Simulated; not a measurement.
# AsH (triplet): the correlation ladder at distance As1–H2 = 4.148 Å, cc-pVTZ

How much of the correlation energy of AsH (triplet) does each wave-function method recover here?

Method: cc-pVTZ, core rule «outside noble gas», up to 14 orbitals frozen; program: unnamed code, Gaussian basis.

The runs, in order: UHF; CCSD(T) on ROHF; CCSD(T) on UHF; BCCD(T) on ROHF; CISD as a restricted active space (open shells left free, so some higher excitations enter); CCSDT(Q) on UHF; CCSDTQ on ROHF; CASSCF and MRCISD+Q, 4 electrons in 4 orbitals; CASSCF and NEVPT2, 4 electrons in 4 orbitals; CASSCF and MRCISD+Q, 6 electrons in 5 orbitals; CASSCF and NEVPT2, 6 electrons in 5 orbitals; Full CI.

2 further runs of the same task are left out: 1 for a known fault of the program, 1 that didn't finish. Runs told in other sessions of the task aren't counted.

## 1. What is computed

The geometry derives from a PBE0/def2-TZVP stationary point (not a proven minimum). One bond is set to the value named and the two fragments are kept rigid. No spin-orbit coupling is included. The filled d shell of As may be among the frozen orbitals whatever the setting's name suggests.

2 atoms, charge 0, spin multiplicity 3.

Atoms are counted from 1 here; the program's logs count them from 0.

No contacts short enough for the rule that draws bonds.

In the tables R marks a restricted open-shell determinant and U an unrestricted one; 'pair' is the active space of 4 electrons in 4 orbitals; 'valence' is the active space of 6 electrons in 5 orbitals; energies count from the table's Hartree-Fock row.

## 2. UHF

in.yaml

```yaml
crystal:
  periodic: [false, false, false]
  atoms:
    - {symbol: As, position_ang: [0.000000, 0.000000, 0.000000]}
    - {symbol: H, position_ang: [0.000000, 0.000000, 4.148000]}
basis:
  gaussian: {orbitals: cc-pVTZ}
magnetization: {spin_polarized: true, initial_magnetization: 2}
hamiltonian: {xc: hf}
output: {orbitals: {seedname: orbitals}}
```

Run with:

```
> dft run in.yaml --threads 1 --pin off --events-out ev --progress --plain --max-ram 4096MiB --backend cpu
```

Standard output:

```text
Functional definition: HF
  name "HF"
  cite "Fock, Z. Phys. 61, 126 (1930) doi:10.1007/BF01340294"
  parent pbe
  exchange = exact_x
  correlation = 0
351 factors; integrals over basis functions are off by at most 4.4e-4 eV
mean field evaluation 1: about -60803.7021 eV, gradient 1.0e1 eV
mean field evaluation 2: about -60803.7015 eV, gradient 1.0e1 eV
mean field evaluation 4: about -60806.5594 eV, gradient 4.6e0 eV
mean field evaluation 8: about -60805.9802 eV, gradient 5.3e-1 eV
mean field evaluation 16: about -60810.2916 eV, gradient 1.6e-5 eV
mean field evaluation 32: about -60809.9471 eV, gradient 3.9e0 eV
mean field evaluation 64: about -60809.4961 eV, gradient 1.9e-3 eV
mean field -60810.29163140 eV, -2234.7369987580 hartree, gradient 1.7e-5 eV, S^2 2.998334; 5 other end points of the search recorded, 0 dependent functions left out
reference -60810.29163140 eV, -2234.7369987580 hartree; 18, 16 occupied and 39, 41 virtual orbitals, 351 factors
Total energy: -60810.29163140 eV, -2234.7369987580 hartree
```

It took 1.3 s on 1 thread of AMD EPYC 7R13, shared host.

From the report: ⟨S²⟩ of the determinant 2.998 (pure triplet: 2.00). The determinant of HF (⟨S²⟩ 3.00) is far from a pure spin state, so its energy mixes those of several spin states; that is harmless only where they are near-degenerate.

## 3. CCSD(T) on ROHF

in.yaml

```yaml
crystal:
  periodic: [false, false, false]
  atoms:
    - {symbol: As, position_ang: [0.000000, 0.000000, 0.000000]}
    - {symbol: H, position_ang: [0.000000, 0.000000, 4.148000]}
basis:
  gaussian: {orbitals: cc-pVTZ}
magnetization: {spin_polarized: false, initial_magnetization: 2}
correlation: {method: ccsd_t, electrons: outside_noble_gas}
output: {forces: true}
```

Same command.

Standard output, cut to the lines that bear on the results:

```text
Functional definition: HF
  name "HF"
  cite "Fock, Z. Phys. 61, 126 (1930) doi:10.1007/BF01340294"
  parent pbe
[...]
351 factors; integrals over basis functions are off by at most 4.4e-4 eV
[...]
mean field -60807.90586476 eV, -2234.6493234510 hartree, gradient 1.3e-7 eV, S^2 2.000000; 18 other end points of the search recorded, 0 dependent functions left out
[...]
determinant -60807.90586476 eV, -2234.6493234510 hartree, with singles and doubles -60810.90973739 eV, -2234.7597137340 hartree
determinant -60807.90046571 eV, -2234.6491250396 hartree, with singles and doubles -60810.90847063 eV, -2234.7596671814 hartree
determinant -60807.89700583 eV, -2234.6489978915 hartree, with singles and doubles -60810.90130281 eV, -2234.7594037691 hartree
determinant -60805.85690827 eV, -2234.5740256889 hartree, with singles and doubles -60811.29100296 eV, -2234.7737249855 hartree
[...]
unrestricted determinant -60810.29163140 eV, -2234.7369987580 hartree, S^2 2.9983
14 core orbitals not correlated: weight in the atoms' cores, before any rotation towards them, 1.000 or more for the frozen orbitals, at most 0.000 for the correlated occupied ones
reference -60805.85690827 eV, -2234.5740256889 hartree; 4, 2 occupied and 39, 41 virtual orbitals, 351 factors
second order -4.17887292 eV of doubles, -0.10542550 eV of singles
cycle   1  -6.74320596 eV  change    4.1e-7 eV  update   7.2e-7
[...]
cycle   5  -6.74320515 eV  change   -8.4e-8 eV  update   7.8e-8
perturbative correction -0.15443040 eV, -0.0056752126 hartree
WARN: these amplitudes may be one of several solutions (largest doubles amplitude 0.11, level shift 7.20 eV)
[...]
Total energy: -60812.75454382 eV, -2234.8275091200 hartree
Atom 0 at     0.000000     0.000000     0.000000 Å, force    -0.000000     0.000000    -0.024277 eV/Å
Atom 1 at     0.000000     0.000000     4.148000 Å, force     0.000000    -0.000000     0.024277 eV/Å
Dipole moment:    -0.000000     0.000000     0.003614 e Å
```

Wall time 9 s (1 thread of AMD EPYC 7R13, shared host).

From the report: correlation -6.8976 eV; T1 0.409; largest double amplitude 0.11. The report flags that the cluster equations may have other roots.

## 4. CCSD(T) on UHF

in.yaml: that of step 3 with these lines changed.

```diff
@@ -7,3 +7,3 @@
   gaussian: {orbitals: cc-pVTZ}
-magnetization: {spin_polarized: false, initial_magnetization: 2}
+magnetization: {spin_polarized: true, initial_magnetization: 2}
 correlation: {method: ccsd_t, electrons: outside_noble_gas}
```

Same command.

Standard output, cut to the lines that bear on the results:

```text
Functional definition: HF
  name "HF"
  cite "Fock, Z. Phys. 61, 126 (1930) doi:10.1007/BF01340294"
  parent pbe
[...]
351 factors; integrals over basis functions are off by at most 4.4e-4 eV
[...]
mean field -60810.29163140 eV, -2234.7369987580 hartree, gradient 5.5e-6 eV, S^2 2.998334; 12 other end points of the search recorded, 0 dependent functions left out
determinant -60810.29163140 eV, -2234.7369987580 hartree, with singles and doubles -60812.62816366 eV, -2234.8228647348 hartree
determinant -60809.49609437 eV, -2234.7077633113 hartree, with singles and doubles -60811.92936758 eV, -2234.7971844522 hartree
determinant -60809.48498518 eV, -2234.7073550561 hartree, with singles and doubles -60811.91906210 eV, -2234.7968057329 hartree
determinant -60808.01667298 eV, -2234.6533955778 hartree, with singles and doubles -60810.91311979 eV, -2234.7598380348 hartree
[...]
determinant -60805.97143698 eV, -2234.5782345413 hartree, with singles and doubles -60811.17137269 eV, -2234.7693286540 hartree
14 core orbitals not correlated: weight in the atoms' cores, before any rotation towards them, 1.000 or more for the frozen orbitals, at most 0.000 for the correlated occupied ones
reference -60810.29163140 eV, -2234.7369987580 hartree; 4, 2 occupied and 39, 41 virtual orbitals, 351 factors
second order -1.94666611 eV of doubles, -0.00000000 eV of singles
cycle   1  -2.33197253 eV  change   -1.7e-1 eV  update   1.2e-2
[...]
cycle  14  -2.33850074 eV  change   -1.9e-8 eV  update   1.8e-6
perturbative correction -0.07762067 eV, -0.0028525071 hartree
[...]
Total energy: -60812.70775281 eV, -2234.8257895820 hartree
Atom 0 at     0.000000     0.000000     0.000000 Å, force    -0.000000     0.000000     0.012714 eV/Å
Atom 1 at     0.000000     0.000000     4.148000 Å, force     0.000000    -0.000000    -0.012714 eV/Å
Dipole moment:     0.000000    -0.000000    -0.002973 e Å
```

It took 5.5 s on 1 thread of AMD EPYC 7R13, shared host.

From the report: ⟨S²⟩ of the determinant 2.998 (pure triplet: 2.00); correlation -2.4161 eV; T1 0.003; largest double amplitude 0.05. The determinant of CCSD(T) (⟨S²⟩ 3.00) is far from a pure spin state, so its energy mixes those of several spin states; high orders of coupled cluster remove much of that, low ones don't.

## 5. BCCD(T) on ROHF

in.yaml

```yaml
crystal:
  periodic: [false, false, false]
  atoms:
    - {symbol: As, position_ang: [0.000000, 0.000000, 0.000000]}
    - {symbol: H, position_ang: [0.000000, 0.000000, 4.148000]}
basis:
  gaussian: {orbitals: cc-pVTZ}
magnetization: {spin_polarized: false, initial_magnetization: 2}
correlation: {method: bccd_t, electrons: outside_noble_gas}
```

The command is unchanged.

Standard output, cut to the lines that bear on the results:

```text
Functional definition: HF
  name "HF"
  cite "Fock, Z. Phys. 61, 126 (1930) doi:10.1007/BF01340294"
  parent pbe
[...]
351 factors; integrals over basis functions are off by at most 4.4e-4 eV
[...]
mean field -60807.90586476 eV, -2234.6493234510 hartree, gradient 1.3e-7 eV, S^2 2.000000; 18 other end points of the search recorded, 0 dependent functions left out
[...]
determinant -60807.90586476 eV, -2234.6493234510 hartree, with singles and doubles -60810.90973739 eV, -2234.7597137340 hartree
determinant -60807.90046571 eV, -2234.6491250396 hartree, with singles and doubles -60810.90847063 eV, -2234.7596671814 hartree
determinant -60807.89700583 eV, -2234.6489978915 hartree, with singles and doubles -60810.90130281 eV, -2234.7594037691 hartree
determinant -60805.85690827 eV, -2234.5740256889 hartree, with singles and doubles -60811.29100296 eV, -2234.7737249855 hartree
[...]
determinant -60805.08647018 eV, -2234.5457126113 hartree, with singles and doubles -60811.24764620 eV, -2234.7721316537 hartree
determinant -60805.08647018 eV, -2234.5457126113 hartree, with singles and doubles -60812.60295254 eV, -2234.8219382431 hartree
unrestricted determinant -60810.29163140 eV, -2234.7369987580 hartree, S^2 2.9983
14 core orbitals not correlated: weight in the atoms' cores, before any rotation towards them, 1.000 or more for the frozen orbitals, at most 0.000 for the correlated occupied ones
reference -60805.85690827 eV, -2234.5740256889 hartree; 4, 2 occupied and 39, 41 virtual orbitals, 351 factors
second order -4.17887292 eV of doubles, -0.10542550 eV of singles
cycle   1  -7.12946116 eV  change   -3.9e-1 eV  update   1.1e-1
[...]
cycle  24  -6.75343123 eV  change    4.5e-6 eV  update   7.1e-7
perturbative correction -0.07805845 eV, -0.0028685951 hartree
WARN: these amplitudes may be one of several solutions (largest doubles amplitude 0.05, level shift 7.20 eV)
Total energy: -60812.68839795 eV, -2234.8250783039 hartree
```

Run time: 9.5 s. Hardware: 1 thread of AMD EPYC 7R13, shared host.

From the report: correlation -6.8315 eV; largest double amplitude 0.05. The report flags that the cluster equations may have other roots.

## 6. CISD as a restricted active space (open shells left free, so some higher excitations enter)

in.yaml: that of step 5 with these lines changed.

```diff
@@ -8,2 +8,2 @@
 magnetization: {spin_polarized: false, initial_magnetization: 2}
-correlation: {method: bccd_t, electrons: outside_noble_gas}
+correlation: {active_space: {ras: {orbitals: [2, 2, 39], electrons: 6, max_holes: 2, max_particles: 2}, fixed_orbitals: true}}
```

Launched as before.

Standard output, cut to the lines that bear on the results:

```text
Functional definition: HF
  name "HF"
  cite "Fock, Z. Phys. 61, 126 (1930) doi:10.1007/BF01340294"
  parent pbe
[...]
351 factors; integrals over basis functions are off by at most 4.4e-4 eV
[...]
mean field -60807.90586476 eV, -2234.6493234510 hartree, gradient 1.3e-7 eV, S^2 2.000000; 18 other end points of the search recorded, 0 dependent functions left out
reference -60807.90586476 eV, -2234.6493234510 hartree; 18, 16 occupied and 39, 41 virtual orbitals, 351 factors
state -60811.54867754 eV, -2234.7831943513 hartree
Total energy: -60811.54867754 eV, -2234.7831943513 hartree
```

Wall time 3.7 s (1 thread of AMD EPYC 7R13, shared host).

From the report: 15,508 determinants.

## 7. CCSDT(Q) on UHF

in.yaml

```yaml
crystal:
  periodic: [false, false, false]
  atoms:
    - {symbol: As, position_ang: [0.000000, 0.000000, 0.000000]}
    - {symbol: H, position_ang: [0.000000, 0.000000, 4.148000]}
basis:
  gaussian: {orbitals: cc-pVTZ}
magnetization: {spin_polarized: true, initial_magnetization: 2}
correlation: {method: ccsdt_q, electrons: outside_noble_gas}
```

Launched as before.

Standard output, cut to the lines that bear on the results:

```text
Functional definition: HF
  name "HF"
  cite "Fock, Z. Phys. 61, 126 (1930) doi:10.1007/BF01340294"
  parent pbe
[...]
508 factors; integrals over basis functions are off by at most 1.8e-7 eV
[...]
mean field -60810.29163317 eV, -2234.7369988230 hartree, gradient 6.3e-6 eV, S^2 2.998334; 10 other end points of the search recorded, 0 dependent functions left out
determinant -60810.29163317 eV, -2234.7369988230 hartree, with singles and doubles -60812.62818599 eV, -2234.8228655552 hartree
determinant -60809.49609666 eV, -2234.7077633952 hartree, with singles and doubles -60811.92934693 eV, -2234.7971836936 hartree
determinant -60809.48499323 eV, -2234.7073553517 hartree, with singles and doubles -60811.91886937 eV, -2234.7967986502 hartree
determinant -60808.01667483 eV, -2234.6533956459 hartree, with singles and doubles -60810.91311825 eV, -2234.7598379783 hartree
determinant -60808.01212397 eV, -2234.6532284050 hartree, with singles and doubles -60810.91421967 eV, -2234.7598784549 hartree
determinant -60808.00808181 eV, -2234.6530798581 hartree, with singles and doubles -60810.85875198 eV, -2234.7578400546 hartree
determinant -60805.97143304 eV, -2234.5782343964 hartree, with singles and doubles -60811.17138146 eV, -2234.7693289761 hartree
14 core orbitals not correlated: weight in the atoms' cores, before any rotation towards them, 1.000 or more for the frozen orbitals, at most 0.000 for the correlated occupied ones
reference -60810.29163317 eV, -2234.7369988230 hartree; 4, 2 occupied and 39, 41 virtual orbitals, 508 factors
second order -1.94667770 eV of doubles, -0.00000000 eV of singles
cycle   1  -2.25770701 eV  change   -3.1e-1 eV  update   4.5e-2
[...]
cycle  29  -2.43217389 eV  change    1.1e-7 eV  update   6.4e-7
perturbative correction -0.00208322 eV, -0.0000765569 hartree
Total energy: -60812.72589028 eV, -2234.8264561217 hartree
```

Run time: 16 s. Hardware: 1 thread of AMD EPYC 7R13, shared host; peak memory 0.26 GiB.

From the report: ⟨S²⟩ of the determinant 2.998 (pure triplet: 2.00); correlation -2.4343 eV; T1 0.004; largest double amplitude 0.06. The determinant of CCSDT(Q) (⟨S²⟩ 3.00) is far from a pure spin state, so its energy mixes those of several spin states; high orders of coupled cluster remove much of that, low ones don't.

## 8. CCSDTQ on ROHF

in.yaml

```yaml
crystal:
  periodic: [false, false, false]
  atoms:
    - {symbol: As, position_ang: [0.000000, 0.000000, 0.000000]}
    - {symbol: H, position_ang: [0.000000, 0.000000, 4.148000]}
basis:
  gaussian: {orbitals: cc-pVTZ}
magnetization: {spin_polarized: false, initial_magnetization: 2}
correlation: {method: ccsdtq, electrons: outside_noble_gas}
```

Run with:

```
> dft run in.yaml --threads 2 --pin off --events-out ev --progress --plain --max-ram 24576MiB --backend cuda --devices 0, --max-vram 18GiB
```

Standard output, cut to the lines that bear on the results:

```text
Functional definition: HF
  name "HF"
  cite "Fock, Z. Phys. 61, 126 (1930) doi:10.1007/BF01340294"
  parent pbe
[...]
508 factors; integrals over basis functions are off by at most 1.8e-7 eV
[...]
mean field -60807.90586649 eV, -2234.6493235145 hartree, gradient 1.4e-6 eV, S^2 2.000000; 16 other end points of the search recorded, 0 dependent functions left out
[...]
determinant -60807.90586649 eV, -2234.6493235145 hartree, with singles and doubles -60810.90926708 eV, -2234.7596964504 hartree
determinant -60807.90047196 eV, -2234.6491252692 hartree, with singles and doubles -60810.85328252 eV, -2234.7576390559 hartree
determinant -60807.89701200 eV, -2234.6489981181 hartree, with singles and doubles -60810.84711982 eV, -2234.7574125807 hartree
determinant -60805.85690361 eV, -2234.5740255174 hartree, with singles and doubles -60811.29285825 eV, -2234.7737931660 hartree
[...]
determinant -60805.85690361 eV, -2234.5740255174 hartree, with singles and doubles -60812.60013015 eV, -2234.8218345222 hartree
determinant -60805.08646623 eV, -2234.5457124659 hartree, with singles and doubles -60811.24765838 eV, -2234.7721321013 hartree
determinant -60805.08646623 eV, -2234.5457124659 hartree, with singles and doubles -60812.60297058 eV, -2234.8219389059 hartree
unrestricted determinant -60810.29163317 eV, -2234.7369988230 hartree, S^2 2.9983
14 core orbitals not correlated: weight in the atoms' cores, before any rotation towards them, 1.000 or more for the frozen orbitals, at most 0.000 for the correlated occupied ones
reference -60805.85690361 eV, -2234.5740255174 hartree; 4, 2 occupied and 39, 41 virtual orbitals, 508 factors
second order -4.17891066 eV of doubles, -0.10542607 eV of singles
cycle   1  -6.74321859 eV  change    8.0e-6 eV  update   3.4e-2
[...]
cycle 265  -6.85167699 eV  change    9.0e-8 eV  update   1.3e-7
WARN: these amplitudes may be one of several solutions (largest doubles amplitude 0.73, level shift 7.20 eV)
Total energy: -60812.70858060 eV, -2234.8258200027 hartree
```

It took 2.9 min on 1 × H100 (card shared with other runs) with 2 threads of AMD EPYC 7R13, shared host; peak host memory 0.88 GiB.

From the report: correlation -6.8517 eV; T1 0.219; largest double amplitude 0.73. The report flags that the cluster equations may have other roots.

## 9. CASSCF and MRCISD+Q, 4 electrons in 4 orbitals

in.yaml: that of step 8 with these lines changed.

```diff
@@ -8,2 +8,2 @@
 magnetization: {spin_polarized: false, initial_magnetization: 2}
-correlation: {method: ccsdtq, electrons: outside_noble_gas}
+correlation: {method: fic_mrcisd_q, electrons: outside_noble_gas, active_space: {window: {electrons: 4, orbitals: 4}}}
```

Run with:

```
> dft run in.yaml --threads 1 --pin off --events-out ev --progress --plain --max-ram 4096MiB --backend cpu
```

Standard output, cut to the lines that bear on the results:

```text
Functional definition: HF
  name "HF"
  cite "Fock, Z. Phys. 61, 126 (1930) doi:10.1007/BF01340294"
  parent pbe
[...]
351 factors; integrals over basis functions are off by at most 4.4e-4 eV
[...]
mean field -60807.90586476 eV, -2234.6493234510 hartree, gradient 2.9e-6 eV, S^2 2.000000; 18 other end points of the search recorded, 0 dependent functions left out
reference -60807.90586476 eV, -2234.6493234510 hartree; 18, 16 occupied and 39, 41 virtual orbitals, 351 factors
state -60810.26402840 eV, -2234.7359843665 hartree
contracted CI cycle   1: correlation 0.00000000 eV, 0.0000000000 hartree, residual 1.10e1 eV
contracted CI cycle   2: correlation -2.28999277 eV, -0.0841556822 hartree, residual 1.09e0 eV
contracted CI cycle   3: correlation -2.31373092 eV, -0.0850280430 hartree, residual 2.01e-1 eV
contracted CI cycle   4: correlation -2.31460318 eV, -0.0850600978 hartree, residual 4.99e-2 eV
contracted CI cycle   5: correlation -2.31465223 eV, -0.0850619005 hartree, residual 1.18e-2 eV
contracted CI cycle   6: correlation -2.31465432 eV, -0.0850619773 hartree, residual 2.86e-3 eV
contracted CI cycle   7: correlation -2.31465445 eV, -0.0850619821 hartree, residual 8.39e-4 eV
state -60810.26402840 eV, -2234.7359843665 hartree; corrected -60812.70551855 eV, -2234.8257074744 hartree
Total energy: -60812.70551855 eV, -2234.8257074744 hartree
```

It took 3.4 s on 1 thread of AMD EPYC 7R13, shared host.

From the report: 10 determinants; active occupations 1.07, 1.00, 1.00, 0.93.

## 10. CASSCF and NEVPT2, 4 electrons in 4 orbitals

in.yaml: that of step 9 with these lines changed.

```diff
@@ -8,2 +8,2 @@
 magnetization: {spin_polarized: false, initial_magnetization: 2}
-correlation: {method: fic_mrcisd_q, electrons: outside_noble_gas, active_space: {window: {electrons: 4, orbitals: 4}}}
+correlation: {method: sc_nevpt2, electrons: outside_noble_gas, active_space: {window: {electrons: 4, orbitals: 4}}}
```

Same command.

Standard output, cut to the lines that bear on the results:

```text
Functional definition: HF
  name "HF"
  cite "Fock, Z. Phys. 61, 126 (1930) doi:10.1007/BF01340294"
  parent pbe
[...]
351 factors; integrals over basis functions are off by at most 4.4e-4 eV
[...]
mean field -60807.90586476 eV, -2234.6493234510 hartree, gradient 2.9e-6 eV, S^2 2.000000; 18 other end points of the search recorded, 0 dependent functions left out
reference -60807.90586476 eV, -2234.6493234510 hartree; 18, 16 occupied and 39, 41 virtual orbitals, 351 factors
state -60810.26402840 eV, -2234.7359843665 hartree
state -60810.26402840 eV, -2234.7359843665 hartree; corrected -60812.24793270 eV, -2234.8088915046 hartree
Total energy: -60812.24793270 eV, -2234.8088915046 hartree
```

Run time: 3.1 s. Hardware: 1 thread of AMD EPYC 7R13, shared host.

From the report: 10 determinants; active occupations 1.07, 1.00, 1.00, 0.93.

[end of part 1 of 2]
